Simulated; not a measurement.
# GeO₂ (quintet): from Hartree-Fock to the top rungs, cc-pVDZ

How much of the correlation energy of GeO₂ (quintet) does each wave-function method recover here?

The runs use an electronic-structure code, Gaussian basis; cc-pVDZ, core rule «outside noble gas», up to 16 orbitals frozen.

The runs, in order: UHF; CCSD(T) on ROHF; CCSD(T) on UHF; BCCD(T) on ROHF; CISD; CCSDT(Q) on ROHF; CCSDT(Q) on UHF.

37 further runs of the same task are left out: 15 for a known fault of the program, 6 that didn't finish, 16 set aside as unsound or not needed.

**1. The geometry**

The geometry is a PBE0/def2-TZVP stationary point (not a proven minimum) of the parent state, kept for this charge and spin. No spin-orbit coupling is included. The filled d shell of Ge may be among the frozen orbitals whatever the setting's name suggests; the logs give the count.

3 atoms, charge 0, spin multiplicity 5.

Atoms are counted from 1 here; the program's logs count them from 0.

Bond lengths: Ge1–O2 1.861 Å, O2–O3 1.325 Å. Angles: Ge1–O2–O3 112.0°.

In the tables R marks a restricted open-shell determinant and U an unrestricted one; energies count from the table's Hartree-Fock row.

**2. UHF**

The input, in.yaml:

```yaml
crystal:
  periodic: [false, false, false]
  atoms:
    - {symbol: Ge, position_ang: [0.000000, -0.045686, 0.670336]}
    - {symbol: O, position_ang: [0.000000, 0.594971, -1.077299]}
    - {symbol: O, position_ang: [0.000000, -0.387547, -1.966143]}
basis:
  gaussian: {orbitals: cc-pVDZ}
magnetization: {spin_polarized: true, initial_magnetization: 4}
hamiltonian: {xc: hf}
output: {orbitals: {seedname: orbitals}}
```

The run is started by

```sh
dft run in.yaml --threads 1 --pin off --events-out ev --progress --plain --max-ram 2393MiB
```

Standard output:

```text
Functional definition: HF
  name "HF"
  cite "Fock, Z. Phys. 61, 126 (1930) doi:10.1007/BF01340294"
  parent pbe
  exchange = exact_x
  correlation = 0
593 factors; integrals over basis functions are off by at most 7.8e-4 eV
mean field evaluation 1: about -60538.9345 eV, gradient 1.6e1 eV
mean field evaluation 2: about -60538.9998 eV, gradient 1.6e1 eV
mean field evaluation 4: about -60540.4960 eV, gradient 2.8e0 eV
mean field evaluation 8: about -60540.6377 eV, gradient 6.7e-1 eV
mean field evaluation 16: about -60540.6666 eV, gradient 2.3e-2 eV
mean field evaluation 32: about -60529.6487 eV, gradient 2.3e1 eV
mean field evaluation 64: about -60536.8148 eV, gradient 2.0e1 eV
mean field evaluation 96: about -60538.1997 eV, gradient 2.0e1 eV
mean field evaluation 128: about -60537.7095 eV, gradient 1.4e0 eV
mean field evaluation 160: about -60540.6668 eV, gradient 2.8e-2 eV
mean field evaluation 192: about -60540.6689 eV, gradient 3.3e-1 eV
mean field -60540.93462403 eV, -2224.8383113137 hartree, gradient 2.7e-5 eV, S^2 6.049058; 4 other end points of the search recorded, 0 dependent functions left out
reference -60540.93462403 eV, -2224.8383113137 hartree; 26, 22 occupied and 29, 33 virtual orbitals, 593 factors
Total energy: -60540.93462403 eV, -2224.8383113137 hartree
```

Run time: 4.8 s. Hardware: 1 thread of Arm Neoverse V1, shared host.

From the report: ⟨S²⟩ of the determinant 6.049 (pure quintet: 6.00).

**3. CCSD(T) on ROHF**

Edit in.yaml of step 2 so:

```diff
@@ -8,4 +8,3 @@
   gaussian: {orbitals: cc-pVDZ}
-magnetization: {spin_polarized: true, initial_magnetization: 4}
-hamiltonian: {xc: hf}
-output: {orbitals: {seedname: orbitals}}
+magnetization: {spin_polarized: false, initial_magnetization: 4}
+correlation: {method: ccsd_t, electrons: outside_noble_gas}
```

Launched as before.

Standard output, cut to the lines that bear on the results:

```text
Functional definition: HF
  name "HF"
  cite "Fock, Z. Phys. 61, 126 (1930) doi:10.1007/BF01340294"
  parent pbe
[...]
593 factors; integrals over basis functions are off by at most 7.8e-4 eV
[...]
mean field -60540.51036768 eV, -2224.8227201805 hartree, gradient 2.1e-6 eV, S^2 6.000000; 21 other end points of the search recorded, 0 dependent functions left out
[...]
determinant -60540.51036768 eV, -2224.8227201805 hartree, with singles and doubles -60552.10724014 eV, -2225.2488973829 hartree
determinant -60540.18737511 eV, -2224.8108504226 hartree, with singles and doubles -60552.24859523 eV, -2225.2540920866 hartree
determinant -60540.03884535 eV, -2224.8053920546 hartree, with singles and doubles -60552.31119156 eV, -2225.2563924591 hartree
determinant -60539.96236690 eV, -2224.8025815231 hartree, with singles and doubles -60550.50883561 eV, -2225.1901570998 hartree
[...]
determinant -60537.27806415 eV, -2224.7039352166 hartree, with singles and doubles -60549.26626330 eV, -2225.1444934096 hartree
determinant -60540.51036768 eV, -2224.8227201805 hartree, with singles and doubles -60552.25747890 eV, -2225.2544185553 hartree
determinant -60540.18737511 eV, -2224.8108504226 hartree, with singles and doubles -60552.30159788 eV, -2225.2560398981 hartree
determinant -60540.03884535 eV, -2224.8053920546 hartree, with singles and doubles -60552.33801350 eV, -2225.2573781474 hartree
[...]
16 core orbitals not correlated, not the lowest: weight in the atoms' cores, before any rotation towards them, 0.681 or more for the frozen orbitals, at most 0.320 for the correlated occupied ones
reference -60540.03884536 eV, -2224.8053920546 hartree; 10, 6 occupied and 29, 33 virtual orbitals, 593 factors
second order -11.52391750 eV of doubles, -0.35531902 eV of singles
cycle   1  -12.29916551 eV  change    2.6e-6 eV  update   4.4e-6
perturbative correction -0.47306527 eV, -0.0173848281 hartree
Total energy: -60552.81107614 eV, -2225.2747628785 hartree
```

It took 37 s on 1 thread of Arm Neoverse V1, shared host.

From the report: correlation -12.7722 eV; T1 0.067; largest double amplitude 0.09.

**4. CCSD(T) on UHF**

Edit in.yaml of step 3 so:

```diff
@@ -8,3 +8,3 @@
   gaussian: {orbitals: cc-pVDZ}
-magnetization: {spin_polarized: false, initial_magnetization: 4}
+magnetization: {spin_polarized: true, initial_magnetization: 4}
 correlation: {method: ccsd_t, electrons: outside_noble_gas}
```

The command is unchanged.

Standard output, cut to the lines that bear on the results:

```text
Functional definition: HF
  name "HF"
  cite "Fock, Z. Phys. 61, 126 (1930) doi:10.1007/BF01340294"
  parent pbe
[...]
593 factors; integrals over basis functions are off by at most 7.8e-4 eV
[...]
mean field -60540.93462403 eV, -2224.8383113137 hartree, gradient 2.6e-6 eV, S^2 6.049058; 21 other end points of the search recorded, 0 dependent functions left out
determinant -60540.93462403 eV, -2224.8383113137 hartree, with singles and doubles -60552.27249015 eV, -2225.2549702086 hartree
determinant -60540.72572095 eV, -2224.8306342673 hartree, with singles and doubles -60552.28284353 eV, -2225.2553506882 hartree
determinant -60540.66650689 eV, -2224.8284581906 hartree, with singles and doubles -60552.37496898 eV, -2225.2587362359 hartree
determinant -60540.18662281 eV, -2224.8108227760 hartree, with singles and doubles -60550.54127042 eV, -2225.1913490569 hartree
[...]
determinant -60537.70483597 eV, -2224.7196187917 hartree, with singles and doubles -60549.56681112 eV, -2225.1555383383 hartree
determinant -60540.93462403 eV, -2224.8383113137 hartree, with singles and doubles -60552.35053455 eV, -2225.2578382875 hartree
determinant -60540.72572095 eV, -2224.8306342673 hartree, with singles and doubles -60552.33215195 eV, -2225.2571627394 hartree
determinant -60540.66650689 eV, -2224.8284581906 hartree, with singles and doubles -60552.38604932 eV, -2225.2591434313 hartree
16 core orbitals not correlated, not the lowest: weight in the atoms' cores, before any rotation towards them, 0.835 or more for the frozen orbitals, at most 0.163 for the correlated occupied ones
reference -60540.66650689 eV, -2224.8284581906 hartree; 10, 6 occupied and 29, 33 virtual orbitals, 593 factors
second order -11.08909010 eV of doubles, -0.00000000 eV of singles
cycle   1  -11.71954105 eV  change    1.4e-6 eV  update   2.3e-6
perturbative correction -0.44973768 eV, -0.0165275550 hartree
Total energy: -60552.83578563 eV, -2225.2756709356 hartree
```

Run time: 36 s. Hardware: 1 thread of Arm Neoverse V1, shared host.

From the report: ⟨S²⟩ of the determinant 6.062 (pure quintet: 6.00); correlation -12.1693 eV; T1 0.052; largest double amplitude 0.08.

**5. BCCD(T) on ROHF**

Edit in.yaml of step 4 so:

```diff
@@ -8,3 +8,3 @@
   gaussian: {orbitals: cc-pVDZ}
-magnetization: {spin_polarized: true, initial_magnetization: 4}
-correlation: {method: ccsd_t, electrons: outside_noble_gas}
+magnetization: {spin_polarized: false, initial_magnetization: 4}
+correlation: {method: bccd_t, electrons: outside_noble_gas}
```

Same command.

Standard output, cut to the lines that bear on the results:

```text
Functional definition: HF
  name "HF"
  cite "Fock, Z. Phys. 61, 126 (1930) doi:10.1007/BF01340294"
  parent pbe
[...]
593 factors; integrals over basis functions are off by at most 7.8e-4 eV
[...]
mean field -60540.51036768 eV, -2224.8227201805 hartree, gradient 2.1e-6 eV, S^2 6.000000; 21 other end points of the search recorded, 0 dependent functions left out
[...]
determinant -60540.51036768 eV, -2224.8227201805 hartree, with singles and doubles -60552.10724014 eV, -2225.2488973829 hartree
determinant -60540.18737511 eV, -2224.8108504226 hartree, with singles and doubles -60552.24859523 eV, -2225.2540920866 hartree
determinant -60540.03884535 eV, -2224.8053920546 hartree, with singles and doubles -60552.31119156 eV, -2225.2563924591 hartree
determinant -60539.96236690 eV, -2224.8025815231 hartree, with singles and doubles -60550.50883561 eV, -2225.1901570998 hartree
[...]
determinant -60540.51036768 eV, -2224.8227201805 hartree, with singles and doubles -60552.25747890 eV, -2225.2544185553 hartree
determinant -60540.18737511 eV, -2224.8108504226 hartree, with singles and doubles -60552.30159788 eV, -2225.2560398981 hartree
determinant -60540.03884535 eV, -2224.8053920546 hartree, with singles and doubles -60552.33801350 eV, -2225.2573781474 hartree
[...]
16 core orbitals not correlated, not the lowest: weight in the atoms' cores, before any rotation towards them, 0.681 or more for the frozen orbitals, at most 0.320 for the correlated occupied ones
reference -60540.03884536 eV, -2224.8053920546 hartree; 10, 6 occupied and 29, 33 virtual orbitals, 593 factors
second order -11.52391750 eV of doubles, -0.35531902 eV of singles
cycle   1  -12.13272812 eV  change    1.7e-1 eV  update   7.3e-2
[...]
cycle  15  -12.28119842 eV  change    1.3e-5 eV  update   6.9e-6
perturbative correction -0.50472908 eV, -0.0185484516 hartree
Total energy: -60552.82477286 eV, -2225.2752662238 hartree
```

Run time: 38 s. Hardware: 1 thread of Arm Neoverse V1, shared host.

From the report: correlation -12.7859 eV; largest double amplitude 0.08.

**6. CISD**

Edit in.yaml of step 5 so:

```diff
@@ -9,2 +9,2 @@
 magnetization: {spin_polarized: false, initial_magnetization: 4}
-correlation: {method: bccd_t, electrons: outside_noble_gas}
+correlation: {active_space: {ras: {orbitals: [6, 4, 29], electrons: 16, max_holes: 2, max_particles: 2}, fixed_orbitals: true}}
```

The command is unchanged.

Standard output, cut to the lines that bear on the results:

```text
Functional definition: HF
  name "HF"
  cite "Fock, Z. Phys. 61, 126 (1930) doi:10.1007/BF01340294"
  parent pbe
[...]
593 factors; integrals over basis functions are off by at most 7.8e-4 eV
[...]
mean field -60540.51036768 eV, -2224.8227201805 hartree, gradient 2.1e-6 eV, S^2 6.000000; 13 other end points of the search recorded, 0 dependent functions left out
reference -60540.51036768 eV, -2224.8227201805 hartree; 26, 22 occupied and 29, 33 virtual orbitals, 593 factors
state -60550.70164547 eV, -2225.1972427315 hartree
Total energy: -60550.70164547 eV, -2225.1972427315 hartree
```

It took 31 s on 1 thread of Arm Neoverse V1, shared host.

From the report: 405,621 determinants.

**7. CCSDT(Q) on ROHF**

Edit in.yaml of step 6 so:

```diff
@@ -9,2 +9,2 @@
 magnetization: {spin_polarized: false, initial_magnetization: 4}
-correlation: {active_space: {ras: {orbitals: [6, 4, 29], electrons: 16, max_holes: 2, max_particles: 2}, fixed_orbitals: true}}
+correlation: {method: ccsdt_q, electrons: outside_noble_gas}
```

The command is unchanged.

Standard output, cut to the lines that bear on the results:

```text
Functional definition: HF
  name "HF"
  cite "Fock, Z. Phys. 61, 126 (1930) doi:10.1007/BF01340294"
  parent pbe
[...]
1019 factors; integrals over basis functions are off by at most 1.2e-7 eV
[...]
mean field -60540.51061469 eV, -2224.8227292581 hartree, gradient 3.9e-6 eV, S^2 6.000000; 21 other end points of the search recorded, 0 dependent functions left out
[...]
determinant -60540.51061469 eV, -2224.8227292581 hartree, with singles and doubles -60552.10749815 eV, -2225.2489068643 hartree
determinant -60540.18763069 eV, -2224.8108598150 hartree, with singles and doubles -60552.24886008 eV, -2225.2541018194 hartree
determinant -60540.03910564 eV, -2224.8054016200 hartree, with singles and doubles -60552.31145478 eV, -2225.2564021325 hartree
determinant -60539.96261616 eV, -2224.8025906833 hartree, with singles and doubles -60550.50909516 eV, -2225.1901666379 hartree
[...]
determinant -60540.51061469 eV, -2224.8227292581 hartree, with singles and doubles -60552.25773958 eV, -2225.2544281351 hartree
determinant -60540.18763069 eV, -2224.8108598150 hartree, with singles and doubles -60552.30186111 eV, -2225.2560495715 hartree
determinant -60540.03910564 eV, -2224.8054016200 hartree, with singles and doubles -60552.33827664 eV, -2225.2573878175 hartree
[...]
16 core orbitals not correlated, not the lowest: weight in the atoms' cores, before any rotation towards them, 0.681 or more for the frozen orbitals, at most 0.320 for the correlated occupied ones
reference -60540.03910564 eV, -2224.8054016200 hartree; 10, 6 occupied and 29, 33 virtual orbitals, 1019 factors
second order -11.52393626 eV of doubles, -0.35531489 eV of singles
cycle   1  -11.30914372 eV  change    5.8e-1 eV  update   1.8e-1
[...]
cycle  23  -12.80146719 eV  change    6.1e-7 eV  update   7.2e-7
perturbative correction -0.09564837 eV, -0.0035150127 hartree
Total energy: -60552.93622120 eV, -2225.2793618749 hartree
```

Run time: 2 min. Hardware: 1 thread of Arm Neoverse V1, shared host; peak memory 0.97 GiB.

From the report: correlation -12.8971 eV; T1 0.071; largest double amplitude 0.11.

**8. CCSDT(Q) on UHF**

Edit in.yaml of step 7 so:

```diff
@@ -8,3 +8,3 @@
   gaussian: {orbitals: cc-pVDZ}
-magnetization: {spin_polarized: false, initial_magnetization: 4}
+magnetization: {spin_polarized: true, initial_magnetization: 4}
 correlation: {method: ccsdt_q, electrons: outside_noble_gas}
```

Same command.

Standard output, cut to the lines that bear on the results:

```text
Functional definition: HF
  name "HF"
  cite "Fock, Z. Phys. 61, 126 (1930) doi:10.1007/BF01340294"
  parent pbe
[...]
1019 factors; integrals over basis functions are off by at most 1.2e-7 eV
[...]
mean field -60540.93486687 eV, -2224.8383202379 hartree, gradient 2.7e-6 eV, S^2 6.049057; 21 other end points of the search recorded, 0 dependent functions left out
determinant -60540.93486687 eV, -2224.8383202379 hartree, with singles and doubles -60552.27275155 eV, -2225.2549798150 hartree
determinant -60540.72597469 eV, -2224.8306435919 hartree, with singles and doubles -60552.28310612 eV, -2225.2553603382 hartree
determinant -60540.66676049 eV, -2224.8284675102 hartree, with singles and doubles -60552.37523255 eV, -2225.2587459223 hartree
determinant -60540.18687015 eV, -2224.8108318655 hartree, with singles and doubles -60550.54153016 eV, -2225.1913586021 hartree
[...]
determinant -60540.93486687 eV, -2224.8383202379 hartree, with singles and doubles -60552.35079585 eV, -2225.2578478901 hartree
determinant -60540.72597469 eV, -2224.8306435919 hartree, with singles and doubles -60552.33241521 eV, -2225.2571724138 hartree
determinant -60540.66676049 eV, -2224.8284675102 hartree, with singles and doubles -60552.38631217 eV, -2225.2591530906 hartree
[...]
16 core orbitals not correlated, not the lowest: weight in the atoms' cores, before any rotation towards them, 0.835 or more for the frozen orbitals, at most 0.163 for the correlated occupied ones
reference -60540.66676049 eV, -2224.8284675102 hartree; 10, 6 occupied and 29, 33 virtual orbitals, 1019 factors
second order -11.08911122 eV of doubles, -0.00000000 eV of singles
cycle   1  -10.82582892 eV  change    2.6e-1 eV  update   1.6e-1
[...]
cycle  23  -12.19196429 eV  change   -7.1e-7 eV  update   6.0e-7
perturbative correction -0.09098463 eV, -0.0033436234 hartree
Total energy: -60552.94970941 eV, -2225.2798575572 hartree
```

It took 1.7 min on 1 thread of Arm Neoverse V1, shared host; peak memory 0.7 GiB.

From the report: ⟨S²⟩ of the determinant 6.062 (pure quintet: 6.00); correlation -12.2829 eV; T1 0.054; largest double amplitude 0.10.

**9. All levels against the top one**

No level here is safe as a reference; RCCSDT(Q) serves as a yardstick only. Rows without a time come out of other runs: HF, MP2 and CCSD of CCSD(T), CCSDT of CCSDT(Q).

```tsv
method	energy from the lowest RHF (kcal/mol)	from RCCSDT(Q) (kcal/mol)	time
RMP2	-263.07	+23.48	
UMP2	-259.32	+27.23	
RCCSD	-272.75	+13.80	
UCCSD	-273.86	+12.69	
RCCSD(T)	-283.66	+2.89	37 s
UCCSD(T)	-284.23	+2.32	36 s
BCCD(T)	-283.98	+2.57	38 s
RCCSDT	-284.34	+2.21	
UCCSDT	-284.76	+1.79	
RCCSDT(Q)	-286.55	0	2 min
UCCSDT(Q)	-286.86	-0.31	1.7 min
```

Among the levels timed on like hardware and quicker than the yardstick, those that no quicker one beats, quickest first: UCCSD(T) (36 s, +2.32 kcal/mol); UCCSDT(Q) (1.7 min, -0.31 kcal/mol).

Not comparable, so not listed: CISD (they don't share determinant, frozen orbitals or solution with the rows shown, or repeat one).

Left out of the table: RHF, UHF (another determinant or state than the rows shown).

**10. Outcome**

| quantity | value |
| --- | --- |
| RCCSDT(Q) below the RHF energy | -12.4259 eV |
| RMP2 from RCCSDT(Q) | +23.48 kcal/mol |
| UMP2 from RCCSDT(Q) | +27.23 kcal/mol |
| RCCSD from RCCSDT(Q) | +13.80 kcal/mol |
| RCCSD(T) from RCCSDT(Q) | +2.89 kcal/mol |
| UCCSD(T) from RCCSDT(Q) | +2.32 kcal/mol |
| UCCSDT(Q) from RCCSDT(Q) | -0.31 kcal/mol |
| T1 diagnostic | 0.067 |

What this shows: RCCSD(T) misses by +2.89 kcal/mol, 1.0 % of the correlation energy. CCSD(T) misses by +2.89 kcal/mol on the restricted determinant and by +2.32 kcal/mol on the unrestricted one; the two need not hold the same state or core. Coupled cluster took another determinant than the lowest Hartree-Fock one. Warnings: coupled cluster took another determinant than the lowest; large T1 diagnostic.
